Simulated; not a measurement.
# C4H6ClFO2Ti: single points with varied inputs, part 2 of 2

Gaussian basis; the settings change from run to run. The steps go on from the part before.

**7. SVWN5/pcseg-2**

This run has charge +1, multiplicity 2, the search for lower states set to light.

Contents of in.yaml:

```yaml
crystal:
  periodic: [false, false, false]
  atoms:
    - {symbol: C, position_ang: [1.934427, -0.778005, -1.093928]}
    - {symbol: Ti, position_ang: [-0.073063, -1.089750, -0.778833]}
    - {symbol: F, position_ang: [0.178921, -2.799312, -0.421387]}
    - {symbol: Cl, position_ang: [-1.192806, -1.129373, -2.679009]}
    - {symbol: O, position_ang: [-0.132055, 0.945066, -0.665438]}
    - {symbol: C, position_ang: [-0.555817, 1.755615, 0.195091]}
    - {symbol: C, position_ang: [-1.127568, 1.388664, 1.411953]}
    - {symbol: C, position_ang: [-1.279410, 0.051891, 1.721659]}
    - {symbol: O, position_ang: [-0.920413, -0.920920, 0.987683]}
    - {symbol: H, position_ang: [2.338548, -1.673853, -1.568614]}
    - {symbol: H, position_ang: [2.384290, -0.650356, -0.102650]}
    - {symbol: H, position_ang: [2.105396, 0.110890, -1.700377]}
    - {symbol: H, position_ang: [-0.464304, 2.820156, -0.049711]}
    - {symbol: H, position_ang: [-1.468833, 2.145617, 2.102895]}
    - {symbol: H, position_ang: [-1.749113, -0.227028, 2.669966]}
basis:
  gaussian: {orbitals: pcseg-2}
total_charge: 1
magnetization: {spin_polarized: true, initial_magnetization: 1}
hamiltonian: {xc: {name: SVWN5}}
scf: {lower_state_search: light}
output: {forces: true}
```

Started as:

```bash
dft run in.yaml --threads 4 --pin off --events-out ev --progress --plain --max-ram 66560MiB --backend cuda --devices 0, --max-vram 37GiB
```

Standard output:

```text
Functional definition: SVWN5
  name "SVWN5"
  cite "Dirac, Proc. Camb. Phil. Soc. 26, 376 (1930) doi:10.1017/S0305004100016108"
  cite "Slater, Phys. Rev. 81, 385 (1951) doi:10.1103/PhysRev.81.385"
  cite "Vosko, Wilk & Nusair, Can. J. Phys. 58, 1200 (1980) doi:10.1139/p80-159"
  exchange = slater_x
  correlation = vwn5_c
2122 factors; their error is unknown
mean field evaluation 1: about -46467.2523 eV, gradient 1.0e2 eV
mean field evaluation 2: about -45475.7639 eV, gradient 4.6e2 eV
mean field evaluation 4: about -46469.5794 eV, gradient 1.1e2 eV
mean field evaluation 8: about -46514.7878 eV, gradient 1.7e1 eV
mean field evaluation 16: about -46516.4597 eV, gradient 5.2e0 eV
mean field evaluation 32: about -46516.5883 eV, gradient 2.0e-4 eV
mean field evaluation 64: about -46516.4571 eV, gradient 3.2e0 eV
mean field -46516.58828410 eV, -1709.4530893646 hartree, gradient 2.7e-6 eV, S^2 0.753027; 8 other end points of the search recorded, 0 dependent functions left out
the calculation of the forces begins
reference -46516.58833607 eV, -1709.4530912745 hartree; 47, 46 occupied and 337, 338 virtual orbitals, 2122 factors
Total energy: -46516.58833607 eV, -1709.4530912745 hartree
Atom 0 at     1.934427    -0.778005    -1.093928 Å, force     1.544688    -0.141344    -0.415592 eV/Å
Atom 1 at    -0.073063    -1.089750    -0.778833 Å, force    -0.792510    -0.443979     0.057392 eV/Å
Atom 2 at     0.178921    -2.799312    -0.421387 Å, force    -0.027806     1.006725    -0.193701 eV/Å
Atom 3 at    -1.192806    -1.129373    -2.679009 Å, force     0.361104     0.064210     0.823966 eV/Å
Atom 4 at    -0.132055     0.945066    -0.665438 Å, force    -0.054089    -0.660676     0.434375 eV/Å
Atom 5 at    -0.555817     1.755615     0.195091 Å, force    -0.172996     0.219946    -0.621696 eV/Å
Atom 6 at    -1.127568     1.388664     1.411953 Å, force    -0.046811    -0.297259    -0.168275 eV/Å
Atom 7 at    -1.279410     0.051891     1.721659 Å, force     0.170215    -0.300721     0.026427 eV/Å
Atom 8 at    -0.920413    -0.920920     0.987683 Å, force     0.087773     0.125975    -0.592074 eV/Å
Atom 9 at     2.338548    -1.673853    -1.568614 Å, force    -0.168627    -0.449400    -0.171573 eV/Å
Atom 10 at     2.384290    -0.650356    -0.102650 Å, force    -0.337301    -0.056293     0.602068 eV/Å
Atom 11 at     2.105396     0.110890    -1.700377 Å, force    -0.462781     0.413231    -0.315997 eV/Å
Atom 12 at    -0.464304     2.820156    -0.049711 Å, force     0.176389     0.347620    -0.019126 eV/Å
Atom 13 at    -1.468833     2.145617     2.102895 Å, force    -0.046236     0.309837     0.279236 eV/Å
Atom 14 at    -1.749113    -0.227028     2.669966 Å, force    -0.231012    -0.137874     0.274569 eV/Å
Dipole moment:     0.238443     1.145747     0.777511 e Å
```

Wall time 15 s (1 × H100 (card shared with other runs) with 4 threads of AMD EPYC 7R13, shared host); peak host memory 0.98 GiB.

Largest force 1.606 eV/Å, ⟨S²⟩ 0.753.

**8. MP2/ANO-RCC-VTZP**

This run has multiplicity 3, atoms shaken by 0.08 Å, a grid of angular degree 11, correlated electrons set to all, the search for lower states set to off.

Contents of in.yaml:

```yaml
crystal:
  periodic: [false, false, false]
  atoms:
    - {symbol: C, position_ang: [1.909662, -0.795440, -1.148332]}
    - {symbol: Ti, position_ang: [-0.109359, -1.195534, -0.669940]}
    - {symbol: F, position_ang: [0.215715, -2.753661, -0.520265]}
    - {symbol: Cl, position_ang: [-1.151660, -1.173744, -2.728951]}
    - {symbol: O, position_ang: [-0.301407, 0.940661, -0.737087]}
    - {symbol: C, position_ang: [-0.586339, 1.751861, 0.182182]}
    - {symbol: C, position_ang: [-1.186591, 1.269928, 1.513140]}
    - {symbol: C, position_ang: [-1.419428, 0.092178, 1.770411]}
    - {symbol: O, position_ang: [-0.741590, -0.920685, 0.962781]}
    - {symbol: H, position_ang: [2.250320, -1.709267, -1.556840]}
    - {symbol: H, position_ang: [2.308492, -0.558552, -0.157200]}
    - {symbol: H, position_ang: [2.186283, 0.126499, -1.649384]}
    - {symbol: H, position_ang: [-0.297242, 2.838808, -0.010075]}
    - {symbol: H, position_ang: [-1.642656, 2.186447, 1.970470]}
    - {symbol: H, position_ang: [-1.825497, -0.302960, 2.615513]}
basis:
  gaussian: {orbitals: ANO-RCC-VTZP, final_grid: {core_spheres: 5, valence_spheres: 4, degree: 11}}
magnetization: {spin_polarized: true, initial_magnetization: 2}
hamiltonian: {xc: {name: HF}}
correlation: {method: mp2, electrons: all}
scf: {lower_state_search: off}
```

Launched as before.

Standard output:

```text
Functional definition: HF
  name "HF"
  cite "Fock, Z. Phys. 61, 126 (1930) doi:10.1007/BF01340294"
  parent pbe
  exchange = exact_x
  correlation = 0
these checks for a lower state are left out or cut short: stability, starts, cluster_reference, orbital_swaps, neighbouring_geometries, increment
2378 factors; integrals over basis functions are off by at most 1.2e-3 eV
mean field evaluation 1: about -46744.0522 eV, gradient 5.1e1 eV
mean field evaluation 2: about -46744.0587 eV, gradient 5.1e1 eV
mean field evaluation 4: about -46754.4548 eV, gradient 1.0e1 eV
mean field evaluation 8: about -46755.1336 eV, gradient 6.0e-1 eV
mean field evaluation 16: about -46755.1559 eV, gradient 2.3e-6 eV
mean field -46755.15585032 eV, -1718.2202857165 hartree, gradient 2.3e-6 eV, S^2 2.096959; 0 other end points of the search recorded, 0 dependent functions left out
reference -46755.15585032 eV, -1718.2202857165 hartree; 48, 46 occupied and 339, 341 virtual orbitals, 2378 factors
second order -58.94071940 eV of doubles, -0.00000000 eV of singles
Total energy: -46814.09656972 eV, -1720.3863172030 hartree
Relativity: scalar
Checks for a lower state left out: stability, starts, cluster_reference, orbital_swaps, neighbouring_geometries, increment
```

Run time: 13 s. Hardware: 1 × H100 (card shared with other runs) with 4 threads of AMD EPYC 7R13, shared host; peak host memory 1.1 GiB.

⟨S²⟩ 2.097.

**9. BCCD(T)/STO-3G**

Set apart from the defaults: charge +1, multiplicity 2, correlated electrons set to outside_noble_gas, 4 DIIS vectors.

Contents of in.yaml:

```yaml
crystal:
  periodic: [false, false, false]
  atoms:
    - {symbol: C, position_ang: [1.934427, -0.778005, -1.093928]}
    - {symbol: Ti, position_ang: [-0.073063, -1.089750, -0.778833]}
    - {symbol: F, position_ang: [0.178921, -2.799312, -0.421387]}
    - {symbol: Cl, position_ang: [-1.192806, -1.129373, -2.679009]}
    - {symbol: O, position_ang: [-0.132055, 0.945066, -0.665438]}
    - {symbol: C, position_ang: [-0.555817, 1.755615, 0.195091]}
    - {symbol: C, position_ang: [-1.127568, 1.388664, 1.411953]}
    - {symbol: C, position_ang: [-1.279410, 0.051891, 1.721659]}
    - {symbol: O, position_ang: [-0.920413, -0.920920, 0.987683]}
    - {symbol: H, position_ang: [2.338548, -1.673853, -1.568614]}
    - {symbol: H, position_ang: [2.384290, -0.650356, -0.102650]}
    - {symbol: H, position_ang: [2.105396, 0.110890, -1.700377]}
    - {symbol: H, position_ang: [-0.464304, 2.820156, -0.049711]}
    - {symbol: H, position_ang: [-1.468833, 2.145617, 2.102895]}
    - {symbol: H, position_ang: [-1.749113, -0.227028, 2.669966]}
basis:
  gaussian: {orbitals: STO-3G}
total_charge: 1
magnetization: {spin_polarized: true, initial_magnetization: 1}
hamiltonian: {xc: {name: HF}}
correlation: {method: bccd_t, electrons: outside_noble_gas, diis_vectors: 4}
```

Started as:

```bash
dft run in.yaml --threads 4 --pin off --events-out ev --progress --plain --max-ram 66560MiB --backend cpu
```

Standard output:

```text
Functional definition: HF
  name "HF"
  cite "Fock, Z. Phys. 61, 126 (1930) doi:10.1007/BF01340294"
  parent pbe
  exchange = exact_x
  correlation = 0
943 factors; integrals over basis functions are off by at most 1.4e-4 eV
mean field evaluation 1: about -46066.1525 eV, gradient 3.8e1 eV
mean field evaluation 2: about -46066.3984 eV, gradient 3.8e1 eV
mean field evaluation 4: about -46076.9130 eV, gradient 3.6e0 eV
mean field evaluation 8: about -46077.8545 eV, gradient 1.0e0 eV
mean field evaluation 16: about -46077.8930 eV, gradient 1.6e-6 eV
mean field evaluation 32: about -46077.6348 eV, gradient 4.7e-1 eV
mean field evaluation 64: about -46076.9134 eV, gradient 3.7e0 eV
mean field evaluation 96: about -46076.5546 eV, gradient 8.1e-2 eV
mean field evaluation 128: about -46076.5548 eV, gradient 1.4e-2 eV
mean field evaluation 160: about -46074.9963 eV, gradient 3.9e-3 eV
mean field evaluation 192: about -46074.8609 eV, gradient 5.6e-1 eV
mean field evaluation 224: about -46074.8644 eV, gradient 1.8e-1 eV
mean field evaluation 256: about -46074.5760 eV, gradient 4.2e0 eV
mean field -46077.89297674 eV, -1693.3313341776 hartree, gradient 2.3e-6 eV, S^2 1.300257; 8 other end points of the search recorded, 0 dependent functions left out
determinant -46077.89297674 eV, -1693.3313341776 hartree, with singles and doubles -46090.61182401 eV, -1693.7987431936 hartree
determinant -46076.55487363 eV, -1693.2821597951 hartree, with singles and doubles -46089.77241555 eV, -1693.7678955016 hartree
determinant -46076.36268386 eV, -1693.2750969516 hartree, with singles and doubles -46089.83892460 eV, -1693.7703396641 hartree
determinant -46074.99626877 eV, -1693.2248821233 hartree, with singles and doubles -46089.21899326 eV, -1693.7475576076 hartree
21 core orbitals not correlated: weight in the atoms' cores, before any rotation towards them, 0.991 or more for the frozen orbitals, at most 0.008 for the correlated occupied ones
reference -46077.89297674 eV, -1693.3313341776 hartree; 26, 25 occupied and 21, 22 virtual orbitals, 943 factors
second order -9.96108131 eV of doubles, -0.00000000 eV of singles
cycle   1  -12.60301137 eV  change    1.2e-1 eV  update   5.5e-2
cycle   2  -12.60319474 eV  change   -1.8e-4 eV  update   1.9e-2
cycle   3  -12.56662368 eV  change    3.7e-2 eV  update   1.2e-2
cycle   4  -12.56585705 eV  change    7.7e-4 eV  update   7.7e-3
cycle   5  -12.55983379 eV  change    6.0e-3 eV  update   3.6e-3
cycle   6  -12.56507239 eV  change   -5.2e-3 eV  update   1.9e-3
cycle   7  -12.56643544 eV  change   -1.4e-3 eV  update   9.5e-4
cycle   8  -12.56729447 eV  change   -8.6e-4 eV  update   6.2e-4
cycle   9  -12.56779448 eV  change   -5.0e-4 eV  update   4.7e-4
cycle  10  -12.56751009 eV  change    2.8e-4 eV  update   3.6e-4
cycle  11  -12.56738292 eV  change    1.3e-4 eV  update   2.9e-4
cycle  12  -12.56697918 eV  change    4.0e-4 eV  update   2.3e-4
cycle  13  -12.56688399 eV  change    9.5e-5 eV  update   1.8e-4
cycle  14  -12.56685355 eV  change    3.0e-5 eV  update   1.3e-4
cycle  15  -12.56688459 eV  change   -3.1e-5 eV  update   1.0e-4
cycle  16  -12.56703100 eV  change   -1.5e-4 eV  update   7.5e-5
cycle  17  -12.56703704 eV  change   -6.0e-6 eV  update   5.3e-5
cycle  18  -12.56710304 eV  change   -6.6e-5 eV  update   3.8e-5
cycle  19  -12.56707782 eV  change    2.5e-5 eV  update   2.8e-5
perturbative correction -0.83007022 eV, -0.0305045178 hartree
Total energy: -46091.29012477 eV, -1693.8236702869 hartree
```

Wall time 23 s (4 threads of AMD EPYC 7R13, shared host); peak memory 0.44 GiB.

⟨S²⟩ 1.300. The spin excess of 0.55 shows a contaminated determinant.

**10. B97/STO-3G**

in.yaml, as its differences from that of step 9:

```diff
@@ -20,5 +20,2 @@
   gaussian: {orbitals: STO-3G}
-total_charge: 1
-magnetization: {spin_polarized: true, initial_magnetization: 1}
-hamiltonian: {xc: {name: HF}}
-correlation: {method: bccd_t, electrons: outside_noble_gas, diis_vectors: 4}
+hamiltonian: {xc: {name: B97}}
```

Launched as before.

Standard output:

```text
Functional definition: B97
  name "B97"
  cite "Becke, J. Chem. Phys. 107, 8554 (1997) doi:10.1063/1.475007"
  parameter cx = 0.1943
  parameter cx0 = 0.8094
  parameter cx1 = 0.5073
  parameter cx2 = 0.7481
  parameter css0 = 0.1737
  parameter css1 = 2.3487
  parameter css2 = -2.4868
  parameter cos0 = 0.9454
  parameter cos1 = 0.7471
  parameter cos2 = -4.5961
  exchange = spin_sum(e_x_unif_s*poly(b97_u_x, cx0, cx1, cx2)) + cx*exact_x
  correlation = spin_sum(e_c_pw_same_spin*poly(b97_u_same, css0, css1, css2))
      + integral(e_c_pw_opposite_spin*poly(b97_u_opposite, cos0, cos1, cos2))
944 factors; integrals over basis functions are off by at most 1.4e-4 eV
mean field evaluation 1: about -46171.7835 eV, gradient 3.4e1 eV
mean field evaluation 2: about -46159.3672 eV, gradient 8.3e1 eV
mean field evaluation 4: about -46175.6713 eV, gradient 4.8e0 eV
mean field evaluation 8: about -46175.6281 eV, gradient 3.9e-1 eV
mean field evaluation 16: about -46175.6287 eV, gradient 2.7e-5 eV
mean field -46175.62869034 eV, -1696.9230554047 hartree, gradient 2.8e-5 eV, S^2 0.000000; 0 other end points of the search recorded, 0 dependent functions left out
reference -46175.62870922 eV, -1696.9230560987 hartree; 47, 47 occupied and 21, 21 virtual orbitals, 944 factors
Total energy: -46175.62870922 eV, -1696.9230560987 hartree
```

Wall time 2.5 s (4 threads of AMD EPYC 7R13, shared host); peak memory 0.31 GiB.

**11. All runs side by side**

```
              level  charge  multiplicity              geometry  functions  energy (eV)   time
       HF/def2-TZVP       0             1  scaled, point charge        335   -46575.914  6.5 s
        PBE0/STO-3G      -1             2               relaxed         68   -46160.581  2.8 s
    SPW92/def2-SVPD       0             3                scaled        258   -46501.540   27 s
CAM-B3LYP/def2-TZVP       0             1               relaxed        335   -46701.747  5.5 s
  RPBE/ANO-RCC-VTZP       0             1               relaxed        387   -46869.572  7.5 s
      SVWN5/pcseg-2       1             2               relaxed        384   -46516.588   15 s
   MP2/ANO-RCC-VTZP       0             3                shaken        387   -46814.097   13 s
     BCCD(T)/STO-3G       1             2               relaxed         68   -46091.290   23 s
         B97/STO-3G       0             1               relaxed         68   -46175.629  2.5 s
```

**12. Summary of results**

This closing draws on all 2 parts.

| quantity | value |
| --- | --- |
| runs | 9 |
| quickest | B97/STO-3G, 2.5 s |
| slowest | SPW92/def2-SVPD, 27 s |
| spread of total energies, same state and geometry | 693.9 eV |
| dipole, same state and geometry | 5.15 to 5.67 D |

SPW92/def2-SVPD took 11 times as long as B97/STO-3G. The jobs differ in tasks and options as well as level. The totals spread over 694 eV; they can't be compared across methods or bases. Some of these runs are scalar-relativistic and others not, which shifts the totals of all-electron atoms past neon by eV; core potentials, where a basis has them, take the core out of the total altogether. At the PBE0-D4/def2-TZVP geometry and in the same state, runs without warnings or point charges leave forces up to 0.99 eV/Å (RPBE/ANO-RCC-VTZP).
